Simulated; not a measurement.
# TaCo (Pm-3m): notebook

The runs below take TaCo through single point, equation of state, with PBE0.

Everything below comes from runs of the program. Logs are shortened: lines on timing, memory, paths and dates and some standing lists are left out, and cuts for length are marked.

### Step 1. The structure

Symmetry: Pm-3m, No. 221, cubic system. Conventional cell: a = 3.068 Å, b = 3.068 Å, c = 3.068 Å, α = 90.00°, β = 90.00°, γ = 90.00°. Ta (site symmetry m-3m) has 8 Co at 2.66 Å as nearest neighbours. Co (site symmetry m-3m) has 8 Ta at 2.66 Å as nearest neighbours.

The cell comes from a database or a generator and needn't be the stable form of this composition.

### Step 2. Single point, PBE0, collinear spin, ferromagnetic start, 13.58 Å³/atom (volume scaled by 0.94)

input reads:

```
crystal:
  lattice:
    - [3.0057610364, 0.0, 0.0]
    - [0.0, 3.0057610364, 0.0]
    - [0.0, 0.0, 3.0057610364]
  atoms:
    - { symbol: Ta, position: [0.0, 0.0, 0.0] }
    - { symbol: Co, position: [0.5, 0.5, 0.5], spin: 2.0 }
hamiltonian:
  xc: pbe0
  pseudopotentials: { kind: paw }
magnetization:
  spin_polarized: true
kpoints:
  mp_grid: { grid: [6, 6, 6] }
scf:
  occupations: { method: fermi_dirac, width: 0.05 }
output:
  forces: true
  stress: true
  eigenvalues: true
```

Potentials or basis: built-in PAW.

The program printed:

```text
[... 2 lines left out ...]
GPUs: using 1 of 1 available (devices: 1).
Engine: dft, x86_64-unknown-linux-gnu
Pseudopotentials: kind: paw
Pseudopotential: Ta, paw, valence charge 13, recommended cutoff 420 eV (normal), Ta.paw
Pseudopotential: Co, paw, valence charge 17, recommended cutoff 420 eV (normal), Co.paw
Functional definition: PBE0
  parameter a = 0.25
  parameter kappa = 0.804
  parameter beta = 0.06672455060314922
  exchange = (1 - a)*pbe_x(kappa = kappa, mu = beta*pi^2/3) + a*exact_x
  correlation = pbe_c(beta = beta)
device memory: the entry about to start is reckoned to put 0.8 GiB on a device that reports 46.6 GiB free (of which the cap on the GPU budget leaves the run 18.0 GiB)
GPU FFT provider: cuFFT
GPU libraries: cuBLAS 13.8.2, cuFFT 12.4.0, cuSOLVER 12.3.4
Crystal: 2 atoms, lattice volume = 27.156 Å³
Basis set: ecut = 420 eV, 515 PW (Γ), exchange–correlation on 48×48×48 points (8 copies of the dense FFT grid, shifted against one another)
Bands: 20, of which v1, the nominal top of the filled ones, is band 15 counted from 1 (14 counted from 0)
Symmetry: 48 space group operations
Space group: Pm-3m (ITA 221), of the structure as read, at distance tolerance 3.0e-5 Å
Magnetic group: BNS 221.92 (UNI 1594), of the structure as read, at distance tolerance 3.0e-5 Å
k-points: 20 of 216
Non-local potential: Ta, projectors of the file, l = 0: 3, l = 1: 2, l = 2: 2, l = 3: 1
Non-local potential: Co, projectors of the file, l = 0: 3, l = 1: 2, l = 2: 3, l = 3: 1
PAW form: soft (Blöchl's): semilocal exchange-correlation on the pseudo side does not see the compensation charge
PAW frozen core: Ta, regenerated for the run's functional, and the local potential with it (the file was generated under x = pbe(κ = 0.804, μ = 0.2195149727645171), c = pbe(β = 0.06672455060314922))
PAW frozen core: Co, regenerated for the run's functional, and the local potential with it (the file was generated under x = pbe(κ = 0.804, μ = 0.2195149727645171), c = pbe(β = 0.06672455060314922))
PAW one-centre angular grid: Ta, 590 points (default); XC on 64 Gauss nodes
PAW one-centre angular grid: Co, 590 points (default); XC on 64 Gauss nodes
Initial density: superposition of atomic densities (chi_scale 0.1, normalization cell)
Starting moments: Σ|m| = 2 μB on 1 of 2 sites
Initial wavefunctions: pseudopotential atomic-orbital guess
GPU buffer pool allocated for 13824 grid points (all kernels)
GPU transforms: local potential and band sums: pruned to the plane-wave sphere, on 24×24×24
Functional: x = pbe(κ = 0.804, μ = 0.2195149727645171), c = pbe(β = 0.06672455060314922), warm-up for x = 0.75 pbe(κ = 0.804, μ = 0.2195149727645171) + 0.25 exact, c = pbe(β = 0.06672455060314922)
iter 1 solved again at ethr=2.74e-2 eV; its pass at ethr=1.00e-1 eV (dr2=8.22e0 eV) is discarded
SCF iter   1: F=—  HF=-15059.260990 eV  |F-HF|=—  |Δ(HF+E_count)|=         —  Δρ=1.68e-1 (↑4.44e-2 ↓1.68e-1)  dr2=8.27e0  dr2_m=2.19e0  M=0.817 μB ∫|m|=0.825 μB  β_m=0.30  ethr=2.74e-2  ⟨swp⟩=2.0  Hψ=3730  notcnv=0
preconditioner: auto → none  [metal: Δε(μ)=0.034 eV  Ē_g=6.887 eV  σ=0.050 eV  W_gap=0.17  n_scr=6 (ndim 8)  ℏωp=26.7 eV  f_vac=0.000  D(μ)=1.58/eV (n_scr^D=18)  sad-step TF]
SCF iter   2: F=—  HF=-15058.857916 eV  |F-HF|=—  |Δ(HF+E_count)|=   4.03e-1  Δρ=7.66e-2 (↑7.66e-2 ↓6.72e-2)  dr2=2.74e0  dr2_m=8.45e-2  M=1.517 μB ∫|m|=1.521 μB  β_m=0.30  ethr=2.74e-2  ⟨swp⟩=2.5  Hψ=1629  notcnv=0
iter 3 solved again at ethr=8.24e-4 eV; its pass at ethr=9.14e-3 eV (dr2=2.47e-1 eV) is discarded
SCF iter   3: F=—  HF=-15058.507394 eV  |F-HF|=—  |Δ(HF+E_count)|=   3.51e-1  Δρ=3.32e-2 (↑3.02e-2 ↓3.32e-2)  dr2=2.45e-1  dr2_m=2.05e-1  M=1.297 μB ∫|m|=1.308 μB  β_m=0.30  ethr=8.24e-4  ⟨swp⟩=2.4  Hψ=3333  notcnv=0
SCF iter   4: F=—  HF=-15058.492959 eV  |F-HF|=—  |Δ(HF+E_count)|=   1.44e-2  Δρ=1.76e-2 (↑1.76e-2 ↓1.33e-2)  dr2=1.12e-1  dr2_m=2.89e-2  M=1.454 μB ∫|m|=1.466 μB  β_m=1.00  ethr=8.17e-4  ⟨swp⟩=3.4  Hψ=2097  notcnv=0  defer=2
SCF iter   5: F=—  HF=-15058.527149 eV  |F-HF|=—  |Δ(HF+E_count)|=   3.42e-2  Δρ=1.68e-2 (↑3.42e-3 ↓1.68e-2)  dr2=8.45e-2  dr2_m=1.91e-2  M=1.406 μB ∫|m|=1.422 μB  β_m=0.30  ethr=3.75e-4  ⟨swp⟩=3.2  Hψ=1885  notcnv=0
SCF iter   6: F=—  HF=-15058.526764 eV  |F-HF|=—  |Δ(HF+E_count)|=   3.86e-4  Δρ=2.95e-3 (↑2.15e-3 ↓2.95e-3)  dr2=2.53e-3  dr2_m=1.10e-3  M=1.494 μB ∫|m|=1.509 μB  β_m=1.00  ethr=2.82e-4  ⟨swp⟩=2.5  Hψ=1636  notcnv=0
SCF iter   7: F=—  HF=-15058.532040 eV  |F-HF|=—  |Δ(HF+E_count)|=   5.28e-3  Δρ=1.63e-3 (↑1.63e-3 ↓1.57e-3)  dr2=5.50e-4  dr2_m=3.31e-4  M=1.533 μB ∫|m|=1.547 μB  β_m=1.00  ethr=8.44e-6  ⟨swp⟩=3.4  Hψ=1913  notcnv=0
SCF iter   8: F=—  HF=-15058.536166 eV  |F-HF|=—  |Δ(HF+E_count)|=   4.13e-3  Δρ=2.13e-3 (↑2.13e-3 ↓1.13e-3)  dr2=5.17e-4  dr2_m=5.84e-4  M=1.570 μB ∫|m|=1.584 μB  β_m=1.00  ethr=1.83e-6  ⟨swp⟩=3.0  Hψ=1713  notcnv=0
[... 1 line left out ...]
[... 105 lines left out ...]
[... 1 line left out ...]
SCF iter   7: F=—  HF=-15055.259338 eV  |F-HF|=—  |Δ(HF+E_count)|=   2.41e-6  Δρ=6.29e-5 (↑5.56e-5 ↓6.29e-5)  dr2=1.88e-7  dr2_m=8.67e-7  M=1.917 μB ∫|m|=2.065 μB  β_m=0.75  ethr=1.66e-11  ⟨swp⟩=5.4  Hψ=2905  notcnv=0
SCF iter   8: F=—  HF=-15055.259338 eV  |F-HF|=—  |Δ(HF+E_count)|=   6.23e-7  Δρ=5.94e-5 (↑5.94e-5 ↓3.16e-5)  dr2=1.71e-7  dr2_m=5.14e-7  M=1.917 μB ∫|m|=2.065 μB  β_m=0.88  ethr=1.66e-11  ⟨swp⟩=5.0  Hψ=2592  notcnv=0
SCF iter   9: F=—  HF=-15055.259339 eV  |F-HF|=—  |Δ(HF+E_count)|=   9.77e-7  Δρ=1.04e-4 (↑3.15e-5 ↓1.04e-4)  dr2=3.96e-6  dr2_m=3.35e-7  M=1.917 μB ∫|m|=2.065 μB  β_m=0.40  ethr=1.66e-11  ⟨swp⟩=5.0  Hψ=2977  notcnv=0  recentre
SCF iter  10: F=—  HF=-15055.259338 eV  |F-HF|=—  |Δ(HF+E_count)|=   6.33e-7  Δρ=1.99e-5 (↑1.99e-5 ↓6.96e-6)  dr2=3.28e-8  dr2_m=4.49e-8  M=1.917 μB ∫|m|=2.065 μB  β_m=0.60  ethr=1.66e-11  ⟨swp⟩=4.8  Hψ=2947  notcnv=0
SCF iter  11: F=—  HF=-15055.259339 eV  |F-HF|=—  |Δ(HF+E_count)|=   1.63e-8  Δρ=1.02e-6 (↑1.02e-6 ↓6.80e-7)  dr2=2.52e-10  dr2_m=7.59e-11  M=1.917 μB ∫|m|=2.065 μB  β_m=0.77  ethr=1.66e-11  ⟨swp⟩=4.8  Hψ=2136  notcnv=0
SCF iter  12: F=—  HF=-15055.259339 eV  |F-HF|=—  |Δ(HF+E_count)|=  1.62e-10  Δρ=4.82e-7 (↑1.61e-7 ↓4.82e-7)  dr2=3.49e-11  dr2_m=1.78e-11  M=1.917 μB ∫|m|=2.065 μB  β_m=0.89  ethr=1.00e-12  ⟨swp⟩=3.1  Hψ=1740  notcnv=0
SCF iter  13: F=-15055.259339 eV  HF=-15055.259339 eV  |F-HF|=3.64e-12  |Δ(HF+E_count)|=  1.09e-11  Δρ=1.15e-7 (↑1.09e-7 ↓1.15e-7)  dr2=5.82e-12  dr2_m=2.43e-12  M=1.917 μB ∫|m|=2.065 μB  ethr=1.00e-12  ⟨swp⟩=2.5  Hψ=1450  notcnv=0
SCF 6 converged in 13 iterations: F = -15055.259339 eV  dr2 = 5.82e-12
  Residual-converged pass: ⟨swp⟩=4.1  Hψ=2382  notcnv=0  max |occ|·‖R‖ = 9.9e-9 eV (tolerance 1.0e-8 eV)  dr2=6.14e-12  dr2_m=2.89e-12  dr2_onsite=2.75e-12  max |Δocc| = 5.2e-15
hybrid outer 5: dexx = +1.005e-4 eV, tail = 5.06e-6 eV, magnetization grown 1.0266 times (not accepted), Δε = 4.87e-2 eV (about 1.16e-2 eV left of the loop's levels)
GPU FFT provider: cuFFT
GPU libraries: cuBLAS 13.8.2, cuFFT 12.4.0, cuSOLVER 12.3.4
GPU buffer pool allocated for 13824 grid points (all kernels)
GPU transforms: local potential and band sums: pruned to the plane-wave sphere, on 24×24×24
Exchange kernel: α = 0.2500, full range, Wigner–Seitz truncation, v(0) = 11146.9044 eV·Å³, q-mesh 6×6×6, nearest image of the exchange supercell L = 18.03 Å, pair-density grid 15×15×15, without the augmentation charges, whose exchange is taken in its separable form by FFT convolution over the k-point mesh (sized by the pseudopotential files, 24×24×24 at the most), smooth part of the exact exchange by density-matrix convolution in up to 2.63 GiB of GPU memory as planned if the GPU has room (build and FFT work areas not counted)
Frozen-core exchange: fock
[... 4 lines left out ...]
SCF 7 converged in 3 iterations: F = -15055.259338 eV  dr2 = 5.76e-10
  Residual-converged pass: ⟨swp⟩=2.1  Hψ=1271  notcnv=0  max |occ|·‖R‖ = 2.4e-6 eV (tolerance 2.4e-6 eV)  dr2=5.80e-10  dr2_m=7.45e-9  dr2_onsite=4.84e-9  max |Δocc| = 4.3e-14
hybrid outer 6: dexx = +9.262e-9 eV, tail = 2.59e-8 eV, Δε = 2.83e-4 eV (about 1.94e-4 eV left of the loop's levels), ΔF = 1.81e-27 eV/Å (tail 6.57e-28)
this state was not tested for a lower state beside it, because the functional holds exact exchange (a hybrid, or Hartree-Fock), whose exchange loop this test does not read (fock_operator); the stability check (scf.self_checks: high) cannot read this state: a pseudopotential is PAW: the check reads norm-conserving sets alone
hybrid SCF converged: 6 outer / 41 inner (+27 warm-up), last move |dexx| = 9.26e-9 eV, tail = 2.59e-8 eV
Magnetization: 1.9167 μB (15.9583 up, 14.0417 down)
Absolute magnetization: 2.0681 μB (∫|ρ↑−ρ↓|, with the PAW one-centre terms)
Spin contamination: 0.0948 ħ² per cell (⟨S²⟩ above its minimum at these occupations)
Per-site moments (μB) at R_I (Å): [(0.13532157096337477, 1.073764483781485), (1.8077773407657476, 1.073764483781485)]
Free energy (F): -15055.259338 eV
Frozen-core exchange: fock
Harris-Foulkes:  -15055.259338 eV  (|F-HF|=9.86e-10)
Internal energy: -15055.257652 eV  (E = F + TS)
E sigma→0 (E₀):  -15055.258495 eV
Entropy (-TS):   -0.001686 eV (-0.843 meV/atom)
Fermi energy:    20.303235 eV
--- Per-component energies (eV) ---
  E_band       = -397.636674
  E_kinetic    = 823.352618
  E_local      = -3609.584608  (includes V_loc(G=0)·N_el)
  E_nonlocal   = 474.534807
  E_hartree    = 1513.411283
  E_xc         = -292.040020
  E_vxc        = -316.857166  (∫ρ·V_xc dr)
  E_exx        = -133.362551  (= α·E_x^exact, valence–valence)
  E_paw        = -9866.240212  (= ΣΔE_a)
  E_vpaw       = -529.179719  (= ΣTr[D̂ρ^β])
  E_aug_tail   = 0.000347  (compensation charges beyond the density's cutoff)
  E_ewald      = -3961.745420
  E_core_change = -3.583896  (= ΣΔE_core)
  E_smearing   = -0.001686  (= −TS)
  E_closure    = 0.000001  (closes the sum)
  Σ components = -15055.259338   (vs F -15055.259338, Δ=0.00e0)
--- Forces (eV/Å), atoms counted from 1 ---
  atom   1  Ta     0.00000000     0.00000000    -0.00000000
  atom   2  Co    -0.00000000    -0.00000000    -0.00000000
  max |Σ_I F_I| component: 1.70e-27 eV/Å
--- Stress (GPa, compression-positive) ---
       18.916799      -0.000000       0.000000
        0.000000      18.916799      -0.000000
        0.000000       0.000000      18.916799
  P = ⅓ Tr σ = 18.9168 GPa (189.168 kbar)
--- Band table (eV; the first three rows and the last of 40) ---
  k-point 0 ↑: bands = ["-82.6457", "-51.5126", "-44.3645", "-44.3645", "-44.3645", "-16.4069", "-16.4069", "-16.4069", "9.5601", "12.7594", "12.7594", "15.9833", "15.9833", "15.9833", "18.8385", "18.8385", "26.1754", "26.1754", "26.1754", "30.1320"]
  k-point 1 ↑: bands = ["-82.6454", "-51.5047", "-44.3689", "-44.3639", "-44.3639", "-16.5820", "-16.3970", "-16.3970", "10.2774", "12.9982", "13.1046", "15.9599", "15.9599", "16.0825", "18.6138", "19.0431", "24.4962", "24.4962", "26.0307", "28.3761"]
  k-point 2 ↑: bands = ["-82.6446", "-51.4889", "-44.3773", "-44.3627", "-44.3627", "-16.9215", "-16.3768", "-16.3768", "12.0743", "13.5581", "13.7545", "15.9392", "15.9392", "16.2889", "18.0685", "18.6664", "22.5440", "22.5440", "25.7348", "27.1230"]
  k-point 19 ↓: bands = ["-79.8236", "-51.3168", "-41.3718", "-41.3718", "-41.3718", "-16.7402", "-16.7402", "-16.7402", "16.0168", "16.0168", "16.0168", "16.6732", "16.6732", "16.6732", "23.6932", "23.6932", "27.6247", "28.0718", "28.0718", "30.5121"]
```

Wall time 42 s (1 × NVIDIA H100 80GB HBM3 with 2 threads of AMD EPYC 7R13 (Zen 3), shared host); peak memory 2.2 GiB.

What came out:

```yaml
Free_energy: -15055.2593 eV
Pressure: 18.9 GPa
Band_gap_on_the_k_mesh: none (metal or under the smearing width)
Net_moment: 1.92 μB per cell
Absolute_moment: 2.07 μB per cell
Site_moments: Ta +0.14; Co +1.81 μB
```

Caveat: the magnetic or orbital state may not be the lowest; the PAW data sets come from PBE, with cores solved anew for the run's functional, which leaves a small shift of forces and pressure; the thresholds are loose for stress.

### Step 3. Single point, PBE0, collinear spin, ferromagnetic start, 13.87 Å³/atom (volume scaled by 0.96)

Edit input of step 2 so:

```diff
@@ -2,5 +2,5 @@
   lattice:
-    - [3.0057610364, 0.0, 0.0]
-    - [0.0, 3.0057610364, 0.0]
-    - [0.0, 0.0, 3.0057610364]
+    - [3.0269290651, 0.0, 0.0]
+    - [0.0, 3.0269290651, 0.0]
+    - [0.0, 0.0, 3.0269290651]
   atoms:
```

Potentials or basis: built-in PAW.

It took 59 s on 1 × NVIDIA H100 80GB HBM3 with 2 threads of AMD EPYC 7R13 (Zen 3), shared host; peak memory 2.2 GiB.

The run converged. Its results:

- Free energy: -15055.3167 eV
- Pressure: 12.9 GPa
- Band gap on the k mesh: none (metal or under the smearing width)
- Net moment: 1.92 μB per cell
- Absolute moment: 2.09 μB per cell
- Site moments: Ta +0.13; Co +1.83 μB

Caveat: the magnetic or orbital state may not be the lowest; the PAW data sets come from PBE, with cores solved anew for the run's functional, which leaves a small shift of forces and pressure; the thresholds are loose for stress.

### Step 4. Single point, PBE0, collinear spin, ferromagnetic start, 14.16 Å³/atom (volume scaled by 0.98)

Edit input of step 3 so:

```diff
@@ -2,5 +2,5 @@
   lattice:
-    - [3.0269290651, 0.0, 0.0]
-    - [0.0, 3.0269290651, 0.0]
-    - [0.0, 0.0, 3.0269290651]
+    - [3.0478050976, 0.0, 0.0]
+    - [0.0, 3.0478050976, 0.0]
+    - [0.0, 0.0, 3.0478050976]
   atoms:
```

Run time: 33 s. Hardware: 1 × NVIDIA H100 80GB HBM3 with 2 threads of AMD EPYC 7R13 (Zen 3), shared host; peak memory 2.2 GiB.

The run converged. Its results:

| Property | Result |
| --- | --- |
| Free energy | -15055.3536 eV |
| Pressure | 7.6 GPa |
| Band gap on the k mesh | none (metal or under the smearing width) |
| Net moment | 1.92 μB per cell |
| Absolute moment | 2.10 μB per cell |
| Site moments | Ta +0.12; Co +1.84 μB |

Caveat: the magnetic or orbital state may not be the lowest; the PAW data sets come from PBE, with cores solved anew for the run's functional, which leaves a small shift of forces and pressure; the thresholds are loose for stress.

### Step 5. Single point, PBE0, collinear spin, ferromagnetic start, 14.44 Å³/atom

Edit input of step 4 so:

```diff
@@ -2,5 +2,5 @@
   lattice:
-    - [3.0478050976, 0.0, 0.0]
-    - [0.0, 3.0478050976, 0.0]
-    - [0.0, 0.0, 3.0478050976]
+    - [3.068399, 0.0, 0.0]
+    - [0.0, 3.068399, 0.0]
+    - [0.0, 0.0, 3.068399]
   atoms:
@@ -21 +21,5 @@
   eigenvalues: true
+  write_density: true
+  write_potential: true
+  elf: true
+  volumetric_format: npy
```

Wall time 32 s (1 × NVIDIA H100 80GB HBM3 with 2 threads of AMD EPYC 7R13 (Zen 3), shared host); peak memory 2.2 GiB.

It converged, with:

* Free energy: -15055.3721 eV
* Pressure: 2.7 GPa
* Band gap on the k mesh: none (metal or under the smearing width)
* Net moment: 1.92 μB per cell
* Absolute moment: 2.12 μB per cell
* Site moments: Ta +0.11; Co +1.86 μB

Caveat: the magnetic or orbital state may not be the lowest; the PAW data sets come from PBE, with cores solved anew for the run's functional, which leaves a small shift of forces and pressure; the thresholds are loose for stress.

### Step 6. Single point, PBE0, collinear spin, ferromagnetic start, 14.73 Å³/atom (volume scaled by 1.02)

Edit input of step 5 so:

```diff
@@ -2,5 +2,5 @@
   lattice:
-    - [3.068399, 0.0, 0.0]
-    - [0.0, 3.068399, 0.0]
-    - [0.0, 0.0, 3.068399]
+    - [3.0887201154, 0.0, 0.0]
+    - [0.0, 3.0887201154, 0.0]
+    - [0.0, 0.0, 3.0887201154]
   atoms:
@@ -21,5 +21 @@
   eigenvalues: true
-  write_density: true
-  write_potential: true
-  elf: true
-  volumetric_format: npy
```

Potentials or basis: built-in PAW.

Wall time 25 s (1 × NVIDIA H100 80GB HBM3 with 2 threads of AMD EPYC 7R13 (Zen 3), shared host); peak memory 2.2 GiB.

It converged, with:

* Free energy: -15055.3739 eV
* Pressure: -1.6 GPa
* Band gap on the k mesh: none (metal or under the smearing width)
* Net moment: 1.92 μB per cell
* Absolute moment: 2.14 μB per cell
* Site moments: Ta +0.10; Co +1.88 μB

Caveat: the magnetic or orbital state may not be the lowest; the PAW data sets come from PBE, with cores solved anew for the run's functional, which leaves a small shift of forces and pressure; the thresholds are loose for stress.

### Step 7. Single point, PBE0, collinear spin, ferromagnetic start, 15.02 Å³/atom (volume scaled by 1.04)

Edit input of step 6 so:

```diff
@@ -2,5 +2,5 @@
   lattice:
-    - [3.0887201154, 0.0, 0.0]
-    - [0.0, 3.0887201154, 0.0]
-    - [0.0, 0.0, 3.0887201154]
+    - [3.1087773015, 0.0, 0.0]
+    - [0.0, 3.1087773015, 0.0]
+    - [0.0, 0.0, 3.1087773015]
   atoms:
```

It took 32 s on 1 × NVIDIA H100 80GB HBM3 with 2 threads of AMD EPYC 7R13 (Zen 3), shared host; peak memory 2.2 GiB.

Results (log left out):

| Item | Value |
| --- | --- |
| Free energy | -15055.3628 eV |
| Pressure | -5.2 GPa |
| Band gap on the k mesh | none (metal or under the smearing width) |
| Net moment | 1.94 μB per cell |
| Absolute moment | 2.16 μB per cell |
| Site moments | Ta +0.10; Co +1.91 μB |

Caveat: the magnetic or orbital state may not be the lowest; the PAW data sets come from PBE, with cores solved anew for the run's functional, which leaves a small shift of forces and pressure; the thresholds are loose for stress.

### Step 8. Single point, PBE0, collinear spin, ferromagnetic start, 15.31 Å³/atom (volume scaled by 1.06)

Edit input of step 7 so:

```diff
@@ -2,5 +2,5 @@
   lattice:
-    - [3.1087773015, 0.0, 0.0]
-    - [0.0, 3.1087773015, 0.0]
-    - [0.0, 0.0, 3.1087773015]
+    - [3.1285789647, 0.0, 0.0]
+    - [0.0, 3.1285789647, 0.0]
+    - [0.0, 0.0, 3.1285789647]
   atoms:
```

It took 32 s on 1 × NVIDIA H100 80GB HBM3 with 2 threads of AMD EPYC 7R13 (Zen 3), shared host; peak memory 2.3 GiB.

The run converged. Its results:

```yaml
Free_energy: -15055.3376 eV
Pressure: -8.7 GPa
Band_gap_on_the_k_mesh: none (metal or under the smearing width)
Net_moment: 1.94 μB per cell
Absolute_moment: 2.18 μB per cell
Site_moments: Ta +0.09; Co +1.92 μB
```

Caveat: the magnetic or orbital state may not be the lowest; the PAW data sets come from PBE, with cores solved anew for the run's functional, which leaves a small shift of forces and pressure; the thresholds are loose for stress.

### Step 9. Equation of state, PBE0, collinear spin, ferromagnetic start

Potentials or basis: built-in PAW.

This step only gathers the single runs of the series.

Results:

| Item | Value |
| --- | --- |
| Equilibrium volume | 14.63 Å³/atom |
| Bulk modulus | 209 GPa |
| Pressure derivative of the bulk modulus | 5.2 (rough: it moves with the points fitted) |

Energy against volume, from the lowest point:
```csv
volume (Å³/atom),energy (meV/atom)
13.578,57.28
13.867,28.59
14.156,10.17
14.445,0.92
14.733,0.00
15.022,5.57
15.311,18.13
```

Caveat: the magnetic or orbital state may not be the lowest; the PAW data sets were made with another functional, which shifts forces and pressure a little. Spin-orbit coupling is left out, which matters for the levels of Ta.
